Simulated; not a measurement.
# C2H3AlS2: single points with varied inputs

Aim: run C2H3AlS2 under a spread of inputs, and see what each costs and gives.

Program: an electronic-structure code, Gaussian basis. Level of theory: the settings change from run to run. These are calculated values, not measurements.

## Step 1: The molecule

The structure was relaxed beforehand with PBE0-D4 in a triple-zeta def2 set.

SMILES `C=[C]1[AlH][S]S1`, 8 atoms, charge 0, spin multiplicity 1.

Atoms are counted from 1 here; the program's logs count them from 0.

Bond lengths: C1–C2 1.332 Å, C1–H6 1.085 Å, C1–H7 1.087 Å, C2–Al3 1.937 Å, C2–S5 1.775 Å, Al3–S4 2.182 Å, Al3–H8 1.576 Å, S4–S5 2.114 Å. Angles: C2–C1–H6 120.1°, C2–C1–H7 123.5°, H6–C1–H7 116.4°, C1–C2–Al3 140.0°, C1–C2–S5 123.8°, Al3–C2–S5 96.2°, C2–Al3–S4 88.5°, C2–Al3–H8 139.2°, S4–Al3–H8 132.3°, Al3–S4–S5 80.1°, C2–S5–S4 95.2°.

## Step 2: revPBE0/pcseg-2

Options: density fitting with def2-universal-jkfit, high accuracy.

in.yaml

```yaml
crystal:
  periodic: [false, false, false]
  atoms:
    - {symbol: C, position_ang: [-1.517007, 0.372902, 0.234480]}
    - {symbol: C, position_ang: [-0.201114, 0.276220, 0.049611]}
    - {symbol: Al, position_ang: [1.157761, -1.067971, -0.265541]}
    - {symbol: S, position_ang: [2.645973, 0.527354, -0.304240]}
    - {symbol: S, position_ang: [0.900339, 1.667562, 0.041946]}
    - {symbol: H, position_ang: [-2.133868, -0.519266, 0.227505]}
    - {symbol: H, position_ang: [-2.032059, 1.316432, 0.397293]}
    - {symbol: H, position_ang: [1.272076, -2.630132, -0.436854]}
basis:
  gaussian: {orbitals: pcseg-2, fitting: {mean_field: def2-universal-jkfit}}
hamiltonian: {xc: {name: revPBE0}}
accuracy: high
```

Command:

```
$ dft run in.yaml --threads 2 --pin off --events-out ev --progress --plain --max-ram 4352MiB
```

Output:

```text
Functional definition: revPBE0
  name "revPBE0"
  cite "Zhang & Yang, Phys. Rev. Lett. 80, 890 (1998) doi:10.1103/PhysRevLett.80.890"
  cite "Adamo & Barone, J. Chem. Phys. 110, 6158 (1999) doi:10.1063/1.478522"
  cite "Perdew, Burke & Ernzerhof, Phys. Rev. Lett. 77, 3865 (1996) doi:10.1103/PhysRevLett.77.3865"
  parameter a = 0.25
  parameter kappa = 1.245
  parameter beta = 0.06672455060314922
  exchange = (1 - a)*pbe_x(kappa = kappa, mu = beta*pi^2/3) + a*exact_x
  correlation = pbe_c(beta = beta)
588 factors; integrals over basis functions are off by at most 1.3e0 eV
mean field evaluation 1: about -30375.1745 eV, gradient 6.7e1 eV
mean field evaluation 2: about -30317.2369 eV, gradient 1.3e2 eV
mean field evaluation 4: about -30386.2789 eV, gradient 1.3e1 eV
mean field evaluation 8: about -30386.7608 eV, gradient 2.0e-1 eV
mean field evaluation 16: about -30386.7642 eV, gradient 5.1e-5 eV
mean field -30386.76420336 eV, -1116.6929875850 hartree, gradient 1.5e-8 eV, S^2 0.000000; 0 other end points of the search recorded, 0 dependent functions left out
reference -30386.76420737 eV, -1116.6929877325 hartree; 30, 30 occupied and 174, 174 virtual orbitals, 588 factors
Total energy: -30386.76420737 eV, -1116.6929877325 hartree
```

It took 4.8 s on 2 threads of AMD EPYC 7R13, shared host.

## Step 3: wB97X-V/cc-pVDZ

Set apart from the defaults: a point charge of -1.00 e beside it, high accuracy.

in.yaml: that of step 2 with these lines changed.

```diff
@@ -12,4 +12,4 @@
 basis:
-  gaussian: {orbitals: pcseg-2, fitting: {mean_field: def2-universal-jkfit}}
-hamiltonian: {xc: {name: revPBE0}}
+  gaussian: {orbitals: cc-pVDZ, point_charges: [{charge: -1.00, position_ang: [6.719, 0.328, -0.162]}]}
+hamiltonian: {xc: {name: wB97X-V}}
 accuracy: high
```

Same command.

Output, cut to the lines that bear on the results:

```text
Functional definition: wB97X-V
  name "wB97X-V"
  cite "Mardirossian & Head-Gordon, Phys. Chem. Chem. Phys. 16, 9904 (2014) doi:10.1039/C3CP54374A"
  cite "Becke, J. Chem. Phys. 107, 8554 (1997) doi:10.1063/1.475007"
  cite "Vydrov & Van Voorhis, J. Chem. Phys. 133, 244103 (2010) doi:10.1063/1.3521275"
[...]
      + integral(e_c_pw_opposite_spin*poly(b97_u_opposite, cos0, cos1)) + vv10(b, c)
2266 factors; integrals over basis functions are off by at most 3.7e-9 eV
436 factors; integrals over basis functions are off by at most 2.5e-9 eV
[...]
mean field -30385.52614262 eV, -1116.6474896920 hartree, gradient 2.6e-8 eV, S^2 0.000000; 0 other end points of the search recorded, 0 dependent functions left out
reference -30385.52614244 eV, -1116.6474896855 hartree; 30, 30 occupied and 67, 67 virtual orbitals, 2266 factors
Total energy: -30385.52614244 eV, -1116.6474896855 hartree
```

It took 28 s on 2 threads of AMD EPYC 7R13, shared host; peak memory 0.67 GiB.

## Step 4: rPW86-PBE/cc-pVTZ-DK

This run has atoms shaken by 0.03 Å, density fitting with cc-pVTZ-jkfit, the search for lower states set to light.

in.yaml

```yaml
crystal:
  periodic: [false, false, false]
  atoms:
    - {symbol: C, position_ang: [-1.534404, 0.390304, 0.262008]}
    - {symbol: C, position_ang: [-0.201987, 0.260604, 0.049076]}
    - {symbol: Al, position_ang: [1.148702, -1.074884, -0.288251]}
    - {symbol: S, position_ang: [2.607805, 0.522491, -0.327425]}
    - {symbol: S, position_ang: [0.926163, 1.690311, 0.041590]}
    - {symbol: H, position_ang: [-2.140984, -0.511244, 0.257132]}
    - {symbol: H, position_ang: [-2.022388, 1.338097, 0.389468]}
    - {symbol: H, position_ang: [1.269473, -2.651318, -0.460508]}
basis:
  gaussian: {orbitals: cc-pVTZ-DK, fitting: {mean_field: cc-pVTZ-jkfit}}
hamiltonian: {xc: {name: rPW86-PBE}}
scf: {lower_state_search: light}
```

Launched as before.

Output:

```text
Functional definition: rPW86-PBE
  name "rPW86-PBE"
  cite "Murray, Lee & Langreth, J. Chem. Theory Comput. 5, 2754 (2009) doi:10.1021/ct900365q"
  cite "Perdew, Burke & Ernzerhof, Phys. Rev. Lett. 77, 3865 (1996) doi:10.1103/PhysRevLett.77.3865"
  parent pbe
  exchange = rpw86_x
  correlation = pbe_c
611 factors; integrals over basis functions are off by at most 7.4e-1 eV
mean field evaluation 1: about -30474.2427 eV, gradient 9.4e1 eV
mean field evaluation 2: about -30252.1340 eV, gradient 2.2e2 eV
mean field evaluation 4: about -30488.3598 eV, gradient 5.3e1 eV
mean field evaluation 8: about -30496.7322 eV, gradient 1.1e0 eV
mean field evaluation 16: about -30496.7409 eV, gradient 5.2e-4 eV
mean field -30496.74094190 eV, -1120.7345581813 hartree, gradient 2.2e-5 eV, S^2 0.000000; 0 other end points of the search recorded, 0 dependent functions left out
reference -30496.74105559 eV, -1120.7345623595 hartree; 30, 30 occupied and 174, 174 virtual orbitals, 611 factors
Total energy: -30496.74105559 eV, -1120.7345623595 hartree
Relativity: scalar
```

Run time: 4.7 s. Hardware: 2 threads of AMD EPYC 7R13, shared host.

## Step 5: r2SCAN50/ANO-RCC-VTZP

in.yaml

```yaml
crystal:
  periodic: [false, false, false]
  atoms:
    - {symbol: C, position_ang: [-1.517007, 0.372902, 0.234480]}
    - {symbol: C, position_ang: [-0.201114, 0.276220, 0.049611]}
    - {symbol: Al, position_ang: [1.157761, -1.067971, -0.265541]}
    - {symbol: S, position_ang: [2.645973, 0.527354, -0.304240]}
    - {symbol: S, position_ang: [0.900339, 1.667562, 0.041946]}
    - {symbol: H, position_ang: [-2.133868, -0.519266, 0.227505]}
    - {symbol: H, position_ang: [-2.032059, 1.316432, 0.397293]}
    - {symbol: H, position_ang: [1.272076, -2.630132, -0.436854]}
basis:
  gaussian: {orbitals: ANO-RCC-VTZP}
hamiltonian: {xc: {name: r2SCAN50}}
output: {forces: true}
```

Launched as before.

Output, cut to the lines that bear on the results:

```text
Functional definition: r2SCAN50
  name "r2SCAN50"
  cite "Bursch, Neugebauer, Ehlert & Grimme, J. Chem. Phys. 156, 134105 (2022) doi:10.1063/5.0086040"
  cite "Furness, Kaplan, Ning, Perdew & Sun, J. Phys. Chem. Lett. 11, 8208 (2020) doi:10.1021/acs.jpclett.0c02405"
  cite "Furness, Kaplan, Ning, Perdew & Sun, J. Phys. Chem. Lett. 11, 9248 (2020) doi:10.1021/acs.jpclett.0c03077"
  parent r2scan
[...]
1270 factors; integrals over basis functions are off by at most 1.1e-3 eV
[...]
mean field -30460.01719917 eV, -1119.3849855283 hartree, gradient 9.6e-6 eV, S^2 0.000000; 0 other end points of the search recorded, 0 dependent functions left out
[...]
reference -30460.01721156 eV, -1119.3849859837 hartree; 30, 30 occupied and 174, 174 virtual orbitals, 1270 factors
Total energy: -30460.01721156 eV, -1119.3849859837 hartree
Relativity: scalar
Atom 0 at    -1.517007     0.372902     0.234480 Å, force     0.338185    -0.006422    -0.045730 eV/Å
Atom 1 at    -0.201114     0.276220     0.049611 Å, force    -0.456554    -0.026623     0.058216 eV/Å
Atom 2 at     1.157761    -1.067971    -0.265541 Å, force     0.008084     0.070500     0.005934 eV/Å
Atom 3 at     2.645973     0.527354    -0.304240 Å, force    -0.365363    -0.017616     0.046837 eV/Å
Atom 4 at     0.900339     1.667562     0.041946 Å, force     0.081600    -0.217104    -0.032534 eV/Å
Atom 5 at    -2.133868    -0.519266     0.227505 Å, force     0.222063     0.282900    -0.001333 eV/Å
Atom 6 at    -2.032059     1.316432     0.397293 Å, force     0.192166    -0.297650    -0.055287 eV/Å
Atom 7 at     1.272076    -2.630132    -0.436854 Å, force    -0.020182     0.212016     0.023898 eV/Å
Dipole moment:    -0.317928    -0.416162     0.000761 e Å
```

Run time: 26 s. Hardware: 2 threads of AMD EPYC 7R13, shared host; peak memory 0.68 GiB.

Largest force 0.461 eV/Å, dipole 2.52 D.

## Step 6: PBE0/def2-TZVP

Set apart from the defaults: finite nuclei, D3(BJ) with three-body dispersion, high accuracy.

in.yaml: that of step 5 with these lines changed.

```diff
@@ -12,4 +12,4 @@
 basis:
-  gaussian: {orbitals: ANO-RCC-VTZP}
-hamiltonian: {xc: {name: r2SCAN50}}
-output: {forces: true}
+  gaussian: {orbitals: def2-TZVP, nuclear_model: gaussian}
+hamiltonian: {xc: {name: PBE0}, dispersion: d3bjatm}
+accuracy: high
```

Same command.

Output:

```text
Functional definition: PBE0
  name "PBE0"
  cite "Adamo & Barone, J. Chem. Phys. 110, 6158 (1999) doi:10.1063/1.478522"
  cite "Perdew, Burke & Ernzerhof, Phys. Rev. Lett. 77, 3865 (1996) doi:10.1103/PhysRevLett.77.3865"
  parent pbe
  parameter a = 0.25
  parameter kappa = 0.804
  parameter beta = 0.06672455060314922
  exchange = (1 - a)*pbe_x(kappa = kappa, mu = beta*pi^2/3) + a*exact_x
  correlation = pbe_c(beta = beta)
3381 factors; integrals over basis functions are off by at most 6.4e-9 eV
mean field evaluation 1: about -30368.4359 eV, gradient 6.4e1 eV
mean field evaluation 2: about -30337.5479 eV, gradient 1.1e2 eV
mean field evaluation 4: about -30378.3580 eV, gradient 1.3e1 eV
mean field evaluation 8: about -30379.0631 eV, gradient 1.6e0 eV
mean field evaluation 16: about -30379.0709 eV, gradient 1.1e-3 eV
mean field -30379.07090564 eV, -1116.4102641084 hartree, gradient 3.3e-8 eV, S^2 0.000000; 0 other end points of the search recorded, 0 dependent functions left out
reference -30379.07090841 eV, -1116.4102642102 hartree; 30, 30 occupied and 161, 161 virtual orbitals, 3381 factors
Total energy: -30379.29828357 eV, -1116.4186200931 hartree
```

It took 14 s on 2 threads of AMD EPYC 7R13, shared host; peak memory 1.1 GiB.

## Step 7: r2SCAN0/def2-mTZVP

Set apart from the defaults: charge +1, multiplicity 2, density fitting with def2-universal-jkfit.

in.yaml: that of step 6 with these lines changed.

```diff
@@ -12,4 +12,6 @@
 basis:
-  gaussian: {orbitals: def2-TZVP, nuclear_model: gaussian}
-hamiltonian: {xc: {name: PBE0}, dispersion: d3bjatm}
-accuracy: high
+  gaussian: {orbitals: def2-mTZVP, fitting: {mean_field: def2-universal-jkfit}}
+total_charge: 1
+magnetization: {spin_polarized: true, initial_magnetization: 1}
+hamiltonian: {xc: {name: r2SCAN0}}
+output: {forces: true}
```

Same command.

Output, cut to the lines that bear on the results:

```text
Functional definition: r2SCAN0
  name "r2SCAN0"
  cite "Bursch, Neugebauer, Ehlert & Grimme, J. Chem. Phys. 156, 134105 (2022) doi:10.1063/5.0086040"
  cite "Furness, Kaplan, Ning, Perdew & Sun, J. Phys. Chem. Lett. 11, 8208 (2020) doi:10.1021/acs.jpclett.0c02405"
  cite "Furness, Kaplan, Ning, Perdew & Sun, J. Phys. Chem. Lett. 11, 9248 (2020) doi:10.1021/acs.jpclett.0c03077"
  parent r2scan
[...]
588 factors; integrals over basis functions are off by at most 6.7e-1 eV
[...]
mean field -30379.28059582 eV, -1116.4179700803 hartree, gradient 4.1e-5 eV, S^2 0.775209; 0 other end points of the search recorded, 0 dependent functions left out
[...]
reference -30379.28060814 eV, -1116.4179705331 hartree; 30, 29 occupied and 83, 84 virtual orbitals, 588 factors
Total energy: -30379.28060814 eV, -1116.4179705331 hartree
Atom 0 at    -1.517007     0.372902     0.234480 Å, force    -0.489949     0.514743     0.116580 eV/Å
Atom 1 at    -0.201114     0.276220     0.049611 Å, force     0.656834    -0.058141    -0.093187 eV/Å
Atom 2 at     1.157761    -1.067971    -0.265541 Å, force    -0.513178    -1.541157    -0.085678 eV/Å
Atom 3 at     2.645973     0.527354    -0.304240 Å, force    -0.420937     1.492692     0.205086 eV/Å
Atom 4 at     0.900339     1.667562     0.041946 Å, force     0.627925    -0.676838    -0.151136 eV/Å
Atom 5 at    -2.133868    -0.519266     0.227505 Å, force     0.102663     0.100076    -0.003685 eV/Å
Atom 6 at    -2.032059     1.316432     0.397293 Å, force     0.016302    -0.150972    -0.017220 eV/Å
Atom 7 at     1.272076    -2.630132    -0.436854 Å, force     0.020340     0.319599     0.029241 eV/Å
Dipole moment:    -0.522692    -0.274294     0.042191 e Å
```

Wall time 7 s (2 threads of AMD EPYC 7R13, shared host).

Largest force 1.627 eV/Å, ⟨S²⟩ 0.775.

## Step 8: wB97X/6-31G

Set apart from the defaults: atoms shaken by 0.15 Å, a point charge of 2.00 e beside it.

in.yaml

```yaml
crystal:
  periodic: [false, false, false]
  atoms:
    - {symbol: C, position_ang: [-1.780558, 0.403672, 0.065319]}
    - {symbol: C, position_ang: [-0.089335, 0.499002, 0.044469]}
    - {symbol: Al, position_ang: [1.161193, -0.798360, -0.515793]}
    - {symbol: S, position_ang: [2.728280, 0.631556, -0.342913]}
    - {symbol: S, position_ang: [0.932573, 1.843894, -0.097988]}
    - {symbol: H, position_ang: [-2.035948, -0.592669, 0.136048]}
    - {symbol: H, position_ang: [-2.023508, 1.288478, 0.214144]}
    - {symbol: H, position_ang: [1.192097, -2.365700, -0.535459]}
basis:
  gaussian: {orbitals: 6-31G, point_charges: [{charge: 2.00, position_ang: [7.619, -0.744, -0.322]}]}
hamiltonian: {xc: {name: wB97X}}
output: {forces: true}
```

Same command.

Output, cut to the lines that bear on the results:

```text
Functional definition: wB97X
  name "wB97X"
  cite "Chai & Head-Gordon, J. Chem. Phys. 128, 084106 (2008) doi:10.1063/1.2834918"
  cite "Becke, J. Chem. Phys. 107, 8554 (1997) doi:10.1063/1.475007"
[...]
  # The coefficients of nought are those of the uniform gas.
[...]
      + exact_x_lr(omega)
[...]
      + integral(e_c_pw_opposite_spin*poly(b97_u_opposite, 1, cos1, cos2, cos3, cos4))
772 factors; integrals over basis functions are off by at most 2.5e-4 eV
280 factors; integrals over basis functions are off by at most 4.1e-6 eV
[...]
mean field -30381.79181360 eV, -1116.5102556316 hartree, gradient 3.3e-5 eV, S^2 0.000000; 0 other end points of the search recorded, 0 dependent functions left out
[...]
reference -30381.79178016 eV, -1116.5102544027 hartree; 30, 30 occupied and 33, 33 virtual orbitals, 772 factors
Total energy: -30381.79178016 eV, -1116.5102544027 hartree
Atom 0 at    -1.780558     0.403672     0.065319 Å, force    13.426618    -5.177306    -1.250937 eV/Å
Atom 1 at    -0.089335     0.499002     0.044469 Å, force    -9.251713    -3.057933    -0.600812 eV/Å
Atom 2 at     1.161193    -0.798360    -0.515793 Å, force    -1.659001    -3.245094     0.338064 eV/Å
Atom 3 at     2.728280     0.631556    -0.342913 Å, force     2.879780     0.562832    -0.237456 eV/Å
Atom 4 at     0.932573     1.843894    -0.097988 Å, force     0.317973     4.638159     0.494490 eV/Å
Atom 5 at    -2.035948    -0.592669     0.136048 Å, force    -1.466931    -1.623253     0.126266 eV/Å
Atom 6 at    -2.023508     1.288478     0.214144 Å, force    -4.245744     8.011786     1.415118 eV/Å
Atom 7 at     1.192097    -2.365700    -0.535459 Å, force     0.239036    -0.264405    -0.302819 eV/Å
Dipole moment:    -1.179036    -0.384018    -0.121617 e Å
```

Run time: 3.8 s. Hardware: 2 threads of AMD EPYC 7R13, shared host.

Largest force 14.444 eV/Å, dipole 5.98 D.

## Step 9: CCSD/cc-pVTZ

Options: correlated electrons set to outside_noble_gas.

in.yaml

```yaml
crystal:
  periodic: [false, false, false]
  atoms:
    - {symbol: C, position_ang: [-1.517007, 0.372902, 0.234480]}
    - {symbol: C, position_ang: [-0.201114, 0.276220, 0.049611]}
    - {symbol: Al, position_ang: [1.157761, -1.067971, -0.265541]}
    - {symbol: S, position_ang: [2.645973, 0.527354, -0.304240]}
    - {symbol: S, position_ang: [0.900339, 1.667562, 0.041946]}
    - {symbol: H, position_ang: [-2.133868, -0.519266, 0.227505]}
    - {symbol: H, position_ang: [-2.032059, 1.316432, 0.397293]}
    - {symbol: H, position_ang: [1.272076, -2.630132, -0.436854]}
basis:
  gaussian: {orbitals: cc-pVTZ}
hamiltonian: {xc: {name: HF}}
correlation: {method: ccsd, electrons: outside_noble_gas}
```

Launched as before.

Output, cut to the lines that bear on the results:

```text
Functional definition: HF
  name "HF"
  cite "Fock, Z. Phys. 61, 126 (1930) doi:10.1007/BF01340294"
  parent pbe
[...]
1198 factors; integrals over basis functions are off by at most 1.7e-3 eV
[...]
mean field -30328.07114259 eV, -1114.5360573852 hartree, gradient 1.6e-6 eV, S^2 0.000000; 0 other end points of the search recorded, 0 dependent functions left out; unrestricted orbitals would lower it
17 core orbitals not correlated: weight in the atoms' cores, before any rotation towards them, 1.000 or more for the frozen orbitals, at most 0.000 for the correlated occupied ones
reference -30328.07114259 eV, -1114.5360573852 hartree; 13, 13 occupied and 174, 174 virtual orbitals, 1198 factors
second order -19.83983688 eV of doubles, -0.00000000 eV of singles
cycle   1  -20.31164956 eV  change   -4.7e-1 eV  update   1.1e-1
[...]
cycle  10  -21.01991233 eV  change    2.9e-5 eV  update   1.7e-5
Total energy: -30349.09105492 eV, -1115.3085249154 hartree
```

Wall time 24 s (2 threads of AMD EPYC 7R13, shared host); peak memory 2.4 GiB.

T1 0.014.

## Step 10: BHLYP/6-31G*

This run has atoms shaken by 0.08 Å, the search for lower states set to full.

in.yaml

```yaml
crystal:
  periodic: [false, false, false]
  atoms:
    - {symbol: C, position_ang: [-1.447585, 0.370512, 0.304817]}
    - {symbol: C, position_ang: [-0.232756, 0.317889, 0.074427]}
    - {symbol: Al, position_ang: [1.168869, -1.021889, -0.214059]}
    - {symbol: S, position_ang: [2.734319, 0.411454, -0.323436]}
    - {symbol: S, position_ang: [0.885873, 1.612900, 0.060405]}
    - {symbol: H, position_ang: [-2.235208, -0.431203, 0.259705]}
    - {symbol: H, position_ang: [-2.071181, 1.390647, 0.368915]}
    - {symbol: H, position_ang: [1.244017, -2.626260, -0.616221]}
basis:
  gaussian: {orbitals: "6-31G*"}
hamiltonian: {xc: {name: BHLYP}}
scf: {lower_state_search: full}
output: {forces: true}
```

The command is unchanged.

Output, cut to the lines that bear on the results:

```text
Functional definition: BHLYP
  name "BHLYP"
  cite "Becke, J. Chem. Phys. 98, 1372 (1993) doi:10.1063/1.464304"
  cite "Becke, Phys. Rev. A 38, 3098 (1988) doi:10.1103/PhysRevA.38.3098"
  cite "Lee, Yang & Parr, Phys. Rev. B 37, 785 (1988) doi:10.1103/PhysRevB.37.785"
[...]
883 factors; integrals over basis functions are off by at most 9.6e-4 eV
[...]
mean field -30386.61245509 eV, -1116.6874109390 hartree, gradient 5.9e-5 eV, S^2 0.000000; 0 other end points of the search recorded, 0 dependent functions left out
[...]
reference -30386.61263166 eV, -1116.6874174277 hartree; 30, 30 occupied and 63, 63 virtual orbitals, 883 factors
Total energy: -30386.61263166 eV, -1116.6874174277 hartree
Atom 0 at    -1.447585     0.370512     0.304817 Å, force   -10.178651     2.478761     0.598043 eV/Å
Atom 1 at    -0.232756     0.317889     0.074427 Å, force     6.408896    -2.596107    -0.866180 eV/Å
Atom 2 at     1.168869    -1.021889    -0.214059 Å, force    -0.739370    -1.980165    -0.615686 eV/Å
Atom 3 at     2.734319     0.411454    -0.323436 Å, force    -0.649316     1.026979     0.275382 eV/Å
Atom 4 at     0.885873     1.612900     0.060405 Å, force     1.818032     1.763988    -0.153605 eV/Å
Atom 5 at    -2.235208    -0.431203     0.259705 Å, force     1.635715     0.409426     0.192674 eV/Å
Atom 6 at    -2.071181     1.390647     0.368915 Å, force     1.787672    -2.081392     0.157723 eV/Å
Atom 7 at     1.244017    -2.626260    -0.616221 Å, force    -0.082977     0.978509     0.411649 eV/Å
Dipole moment:    -0.311991    -0.366210     0.065790 e Å
```

Run time: 2.1 s. Hardware: 2 threads of AMD EPYC 7R13, shared host.

Largest force 10.493 eV/Å, dipole 2.33 D.

## Step 11: The runs in one table

```
                level  charge  multiplicity               geometry  functions  energy (eV)   time
      revPBE0/pcseg-2       0             1                relaxed        204   -30386.764  4.8 s
      wB97X-V/cc-pVDZ       0             1  relaxed, point charge         97   -30385.526   28 s
 rPW86-PBE/cc-pVTZ-DK       0             1                 shaken        204   -30496.741  4.7 s
r2SCAN50/ANO-RCC-VTZP       0             1                relaxed        204   -30460.017   26 s
       PBE0/def2-TZVP       0             1                relaxed        191   -30379.298   14 s
   r2SCAN0/def2-mTZVP       1             2                relaxed        113   -30379.281    7 s
          wB97X/6-31G       0             1   shaken, point charge         63   -30381.792  3.8 s
         CCSD/cc-pVTZ       0             1                relaxed        204   -30349.091   24 s
         BHLYP/6-31G*       0             1                 shaken         93   -30386.613  2.1 s
```

## Step 12: Outcome

| quantity | value |
| --- | --- |
| runs | 9 |
| quickest | BHLYP/6-31G*, 2.1 s |
| slowest | wB97X-V/cc-pVDZ, 28 s |
| spread of total energies, same state and geometry | 110.9 eV |

In words: wB97X-V/cc-pVDZ took 13 times as long as BHLYP/6-31G*. The jobs differ in tasks and options as well as level. The totals spread over 111 eV; they can't be compared across methods or bases. Some of these runs are scalar-relativistic and others not, which shifts the totals of all-electron atoms past neon by eV; core potentials, where a basis has them, take the core out of the total altogether. At the PBE0-D4/def2-TZVP geometry and in the same state, runs without warnings or point charges leave forces up to 0.46 eV/Å (r2SCAN50/ANO-RCC-VTZP), against 10.5 eV/Å where the atoms were moved.
